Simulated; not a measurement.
**GaNH (quartet): correlated methods under varied settings**

What do other methods and options give for GaNH (quartet) at this geometry, and how long do they take?

Method: the settings change from run to run; program: unnamed code, Gaussian basis.

24 further runs of the same task are left out: 6 for a known fault of the program, 6 that didn't finish, 12 set aside as unsound or not needed. Runs told in other sessions of the task aren't counted.

**1. The system**

The geometry is a PBE0/def2-TZVP stationary point (not a proven minimum). No spin-orbit coupling is included. The filled d shell of Ga may be among the frozen orbitals whatever the setting's name suggests.

3 atoms, charge 0, spin multiplicity 4.

Atoms are counted from 1 here; the program's logs count them from 0.

Bond lengths: N1–Ga2 1.985 Å, Ga2–H3 1.616 Å. Angles: N1–Ga2–H3 112.7°.

**2. HF (UHF)/6-31G***

The input, in.yaml:

```yaml
crystal:
  periodic: [false, false, false]
  atoms:
    - {symbol: N, position_ang: [0.000000, 0.093904, 1.661900]}
    - {symbol: Ga, position_ang: [0.000000, -0.039184, -0.318801]}
    - {symbol: H, position_ang: [0.000000, 1.405604, -1.041722]}
basis:
  gaussian: {orbitals: "6-31G*"}
magnetization: {spin_polarized: true, initial_magnetization: 3}
hamiltonian: {xc: hf}
scf: {lower_state_search: full}
output: {orbitals: {seedname: orbitals}}
```

Command:

```console
$ dft run in.yaml --threads 1 --pin off --events-out ev --progress --plain --max-ram 2393MiB
```

What it wrote:

```text
Functional definition: HF
  name "HF"
  cite "Fock, Z. Phys. 61, 126 (1930) doi:10.1007/BF01340294"
  parent pbe
  exchange = exact_x
  correlation = 0
478 factors; integrals over basis functions are off by at most 4.6e-4 eV
mean field evaluation 1: about -53820.2571 eV, gradient 8.6e0 eV
mean field evaluation 2: about -53820.2805 eV, gradient 8.7e0 eV
mean field evaluation 4: about -53821.1896 eV, gradient 2.1e0 eV
mean field evaluation 8: about -53821.2752 eV, gradient 3.5e-1 eV
mean field evaluation 16: about -53821.2890 eV, gradient 1.9e-5 eV
mean field evaluation 32: about -53819.7928 eV, gradient 1.1e0 eV
mean field evaluation 64: about -53819.7224 eV, gradient 2.6e-1 eV
mean field evaluation 96: about -53821.2890 eV, gradient 4.8e-5 eV
mean field evaluation 128: about -53821.2161 eV, gradient 1.1e0 eV
mean field -53821.28895988 eV, -1977.8958878955 hartree, gradient 1.9e-5 eV, S^2 3.793154; 6 other end points of the search recorded, 0 dependent functions left out
reference -53821.28895988 eV, -1977.8958878955 hartree; 21, 18 occupied and 31, 34 virtual orbitals, 478 factors
Total energy: -53821.28895988 eV, -1977.8958878955 hartree
```

It took 1.7 s on 1 thread of Arm Neoverse V2, shared host.

From the report: ⟨S²⟩ of the determinant 3.793 (pure quartet: 3.75).

**3. CCSD(T) on ROHF/def2-SVPD**

The input, in.yaml:

```yaml
crystal:
  periodic: [false, false, false]
  atoms:
    - {symbol: N, position_ang: [0.000000, 0.093904, 1.661900]}
    - {symbol: Ga, position_ang: [0.000000, -0.039184, -0.318801]}
    - {symbol: H, position_ang: [0.000000, 1.405604, -1.041722]}
basis:
  gaussian: {orbitals: def2-SVPD}
magnetization: {spin_polarized: false, initial_magnetization: 3}
correlation: {method: ccsd_t, electrons: outside_noble_gas, diis_vectors: 4}
scf: {lower_state_search: off}
output: {forces: true}
```

Same command.

What it wrote (excerpt; [...] marks lines left out):

```text
Functional definition: HF
  name "HF"
  cite "Fock, Z. Phys. 61, 126 (1930) doi:10.1007/BF01340294"
  parent pbe
[...]
636 factors; integrals over basis functions are off by at most 1.3e-3 eV
[...]
mean field -53820.77582110 eV, -1977.8770303932 hartree, gradient 1.1e-6 eV, S^2 3.750000; 0 other end points of the search recorded, 0 dependent functions left out
15 core orbitals not correlated: weight in the atoms' cores, before any rotation towards them, 0.974 or more for the frozen orbitals, at most 0.034 for the correlated occupied ones
reference -53820.77582110 eV, -1977.8770303932 hartree; 6, 3 occupied and 45, 48 virtual orbitals, 636 factors
second order -4.16364866 eV of doubles, -0.13475028 eV of singles
cycle   1  -4.85432351 eV  change   -5.5e-1 eV  update   7.0e-2
[...]
cycle  23  -5.13746393 eV  change   -5.0e-7 eV  update   5.6e-7
perturbative correction -0.14870748 eV, -0.0054648992 hartree
[...]
Total energy: -53826.06199251 eV, -1978.0712936094 hartree
Atom 0 at     0.000000     0.093904     1.661900 Å, force    -0.000000     0.027472     0.446908 eV/Å
Atom 1 at     0.000000    -0.039184    -0.318801 Å, force     0.000000    -0.122601    -0.395804 eV/Å
Atom 2 at     0.000000     1.405604    -1.041722 Å, force     0.000000     0.095129    -0.051104 eV/Å
Dipole moment:    -0.000000    -0.117118    -0.283033 e Å
Checks for a lower state left out: starts, cluster_reference, orbital_swaps, neighbouring_geometries, increment
```

Run time: 6.5 s. Hardware: 1 thread of Arm Neoverse V2, shared host.

From the report: correlation -5.2862 eV; T1 0.036; largest double amplitude 0.04.

**4. CASSCF(3,4)/cc-pVDZ**

The input, in.yaml:

```yaml
crystal:
  periodic: [false, false, false]
  atoms:
    - {symbol: N, position_ang: [0.000000, 0.093904, 1.661900]}
    - {symbol: Ga, position_ang: [0.000000, -0.039184, -0.318801]}
    - {symbol: H, position_ang: [0.000000, 1.405604, -1.041722]}
basis:
  gaussian: {orbitals: cc-pVDZ}
magnetization: {spin_polarized: false, initial_magnetization: 3}
correlation: {active_space: {window: {electrons: 3, orbitals: 4}, states: [{multiplicity: 4, weights: [1, 1]}]}}
scf: {lower_state_search: full}
output: {forces: true}
```

The command is unchanged.

What it wrote (excerpt; [...] marks lines left out):

```text
Functional definition: HF
  name "HF"
  cite "Fock, Z. Phys. 61, 126 (1930) doi:10.1007/BF01340294"
  parent pbe
[...]
889 factors; integrals over basis functions are off by at most 1.7e-7 eV
[...]
mean field -53827.92759625 eV, -1978.1398532824 hartree, gradient 9.9e-7 eV, S^2 3.750000; 17 other end points of the search recorded, 0 dependent functions left out
reference -53827.92759625 eV, -1978.1398532824 hartree; 21, 18 occupied and 25, 28 virtual orbitals, 889 factors
state -53827.87537989 eV, -1978.1379343664 hartree
state -53825.16617965 eV, -1978.0383730940 hartree
[...]
Total energy: -53826.52077977 eV, -1978.0881537302 hartree
Atom 0 at     0.000000     0.093904     1.661900 Å, force     0.000000    -0.452259    -0.136489 eV/Å
Atom 1 at     0.000000    -0.039184    -0.318801 Å, force    -0.000000     1.213898     0.362834 eV/Å
Atom 2 at     0.000000     1.405604    -1.041722 Å, force     0.000000    -0.761639    -0.226345 eV/Å
Dipole moment:    -0.000000    -0.274243    -0.398001 e Å
```

Wall time 4.4 s (1 thread of Arm Neoverse V2, shared host).

From the report: 4 determinants; active occupations (of the averaged states) 1.00, 1.00, 0.50, 0.50.

**5. HF (ROHF)/cc-pVDZ**

in.yaml: that of step 4 with these lines changed.

```diff
@@ -9,4 +9,3 @@
 magnetization: {spin_polarized: false, initial_magnetization: 3}
-correlation: {active_space: {window: {electrons: 3, orbitals: 4}, states: [{multiplicity: 4, weights: [1, 1]}]}}
-scf: {lower_state_search: full}
-output: {forces: true}
+hamiltonian: {xc: hf}
+output: {orbitals: {seedname: orbitals}}
```

The command is unchanged.

What it wrote:

```text
Functional definition: HF
  name "HF"
  cite "Fock, Z. Phys. 61, 126 (1930) doi:10.1007/BF01340294"
  parent pbe
  exchange = exact_x
  correlation = 0
502 factors; integrals over basis functions are off by at most 8.7e-4 eV
mean field evaluation 1: about -53826.9679 eV, gradient 9.2e0 eV
mean field evaluation 2: about -53826.9734 eV, gradient 9.3e0 eV
mean field evaluation 4: about -53827.8749 eV, gradient 2.0e0 eV
mean field evaluation 8: about -53827.9234 eV, gradient 2.3e-1 eV
mean field evaluation 16: about -53825.0050 eV, gradient 1.4e1 eV
mean field evaluation 32: about -53818.1812 eV, gradient 2.9e1 eV
mean field evaluation 64: about -53824.7858 eV, gradient 9.5e0 eV
mean field -53827.92742246 eV, -1978.1398468956 hartree, gradient 5.4e-5 eV, S^2 3.750000; 0 other end points of the search recorded, 0 dependent functions left out
reference -53827.92742246 eV, -1978.1398468956 hartree; 21, 18 occupied and 25, 28 virtual orbitals, 502 factors
Total energy: -53827.92742246 eV, -1978.1398468956 hartree
```

It took 0.66 s on 1 thread of Arm Neoverse V2, shared host.

**6. CCSDT(Q) on UHF/cc-pVDZ**

The input, in.yaml:

```yaml
crystal:
  periodic: [false, false, false]
  atoms:
    - {symbol: N, position_ang: [0.000000, 0.093904, 1.661900]}
    - {symbol: Ga, position_ang: [0.000000, -0.039184, -0.318801]}
    - {symbol: H, position_ang: [0.000000, 1.405604, -1.041722]}
basis:
  gaussian: {orbitals: cc-pVDZ, fitting: {mean_field: def2-universal-jkfit}}
magnetization: {spin_polarized: true, initial_magnetization: 3}
correlation: {method: ccsdt_q, electrons: outside_noble_gas}
```

Same command.

What it wrote (excerpt; [...] marks lines left out):

```text
Functional definition: HF
  name "HF"
  cite "Fock, Z. Phys. 61, 126 (1930) doi:10.1007/BF01340294"
  parent pbe
[...]
361 factors; integrals over basis functions are off by at most 4.1e-1 eV
[...]
mean field -53828.19500887 eV, -1978.1496805151 hartree, gradient 1.7e-6 eV, S^2 3.793947; 7 other end points of the search recorded, 0 dependent functions left out
determinant -53828.19500887 eV, -1978.1496805151 hartree, with singles and doubles -53832.85583437 eV, -1978.3209626930 hartree
determinant -53826.68403252 eV, -1978.0941531581 hartree, with singles and doubles -53831.49507417 eV, -1978.2709556777 hartree
determinant -53826.40603503 eV, -1978.0839369391 hartree, with singles and doubles -53831.19374060 eV, -1978.2598818734 hartree
determinant -53825.74956255 eV, -1978.0598120204 hartree, with singles and doubles -53830.53453940 eV, -1978.2356566763 hartree
15 core orbitals not correlated: weight in the atoms' cores, before any rotation towards them, 0.956 or more for the frozen orbitals, at most 0.053 for the correlated occupied ones
reference -53828.19500887 eV, -1978.1496805151 hartree; 6, 3 occupied and 25, 28 virtual orbitals, 361 factors
second order -3.80763038 eV of doubles, -0.00000000 eV of singles
cycle   1  -4.37612676 eV  change   -5.7e-1 eV  update   7.2e-2
[...]
cycle  23  -4.79851503 eV  change    5.2e-7 eV  update   8.6e-7
perturbative correction -0.00887607 eV, -0.0003261895 hartree
Total energy: -53833.00239997 eV, -1978.3263488794 hartree
```

It took 9 s on 1 thread of Arm Neoverse V2, shared host.

From the report: ⟨S²⟩ of the determinant 3.794 (pure quartet: 3.75); correlation -4.8074 eV; T1 0.026; largest double amplitude 0.04.

**7. BCCD(T) on UHF/aug-cc-pVDZ**

in.yaml: that of step 6 with these lines changed.

```diff
@@ -7,4 +7,4 @@
 basis:
-  gaussian: {orbitals: cc-pVDZ, fitting: {mean_field: def2-universal-jkfit}}
+  gaussian: {orbitals: aug-cc-pVDZ}
 magnetization: {spin_polarized: true, initial_magnetization: 3}
-correlation: {method: ccsdt_q, electrons: outside_noble_gas}
+correlation: {method: bccd_t, electrons: outside_noble_gas}
```

Same command.

What it wrote (excerpt; [...] marks lines left out):

```text
Functional definition: HF
  name "HF"
  cite "Fock, Z. Phys. 61, 126 (1930) doi:10.1007/BF01340294"
  parent pbe
[...]
723 factors; integrals over basis functions are off by at most 5.0e-4 eV
[...]
mean field -53828.40624997 eV, -1978.1574434822 hartree, gradient 8.5e-7 eV, S^2 3.795057; 7 other end points of the search recorded, 0 dependent functions left out
determinant -53828.40624997 eV, -1978.1574434822 hartree, with singles and doubles -53833.29839911 eV, -1978.3372266471 hartree
determinant -53826.90493456 eV, -1978.1022711585 hartree, with singles and doubles -53831.96678466 eV, -1978.2882907186 hartree
determinant -53826.63539097 eV, -1978.0923656144 hartree, with singles and doubles -53831.69895577 eV, -1978.2784481884 hartree
determinant -53825.93551927 eV, -1978.0666458037 hartree, with singles and doubles -53830.95086733 eV, -1978.2509564452 hartree
15 core orbitals not correlated: weight in the atoms' cores, before any rotation towards them, 0.957 or more for the frozen orbitals, at most 0.053 for the correlated occupied ones
reference -53828.40624997 eV, -1978.1574434822 hartree; 6, 3 occupied and 47, 50 virtual orbitals, 723 factors
second order -4.03997651 eV of doubles, -0.00000000 eV of singles
cycle   1  -4.88214641 eV  change   -2.0e-1 eV  update   2.4e-2
[...]
cycle  14  -4.89930537 eV  change   -1.0e-6 eV  update   6.2e-6
perturbative correction -0.15060498 eV, -0.0055346311 hartree
Total energy: -53833.45616032 eV, -1978.3430242646 hartree
```

Run time: 8.5 s. Hardware: 1 thread of Arm Neoverse V2, shared host.

From the report: ⟨S²⟩ of the determinant 3.795 (pure quartet: 3.75); correlation -5.0499 eV; largest double amplitude 0.02.

**8. The runs in one table**

Where basis and cores are those of an earlier UCCSDT(Q)/cc-pVDZ run (-53833.0051 eV), and the records show the same count of frozen orbitals and kind of state, the miss against it is given; a blank cell means that this couldn't be shown.

```
                                       level         correlated  functions  energy (eV)  from UCCSDT(Q) (meV)    time
                             HF (UHF)/6-31G*                            52  -53821.2890                         1.7 s
                   CCSD(T) on ROHF/def2-SVPD  outside noble gas         66  -53826.0620                         6.5 s
CASSCF(3,4)/cc-pVDZ (mean of several states)                            46  -53826.5208                         4.4 s
                           HF (ROHF)/cc-pVDZ                            46  -53827.9274                5077.7  0.66 s
                     CCSDT(Q) on UHF/cc-pVDZ  outside noble gas         46  -53833.0024                   2.7     9 s
                  BCCD(T) on UHF/aug-cc-pVDZ  outside noble gas         68  -53833.4562                         8.5 s
```

**9. Outcome**

```
quantity                         value
    runs                             6
quickest     HF (ROHF)/cc-pVDZ, 0.66 s
 slowest  CCSDT(Q) on UHF/cc-pVDZ, 9 s
```

What this shows: Total energies in different bases, with other cores or another treatment of relativity can't be set against each other. «valence» and «outside noble gas» are the program's key words; the logs give how many orbitals each freezes, and for Ga to Kr the 3d shell needn't follow the word's plain sense. CCSDT(Q) on UHF/cc-pVDZ took 14 times as long as HF (ROHF)/cc-pVDZ; the jobs differ in more than the method. Hartree-Fock, CASSCF and CASCI lack dynamic correlation by design.
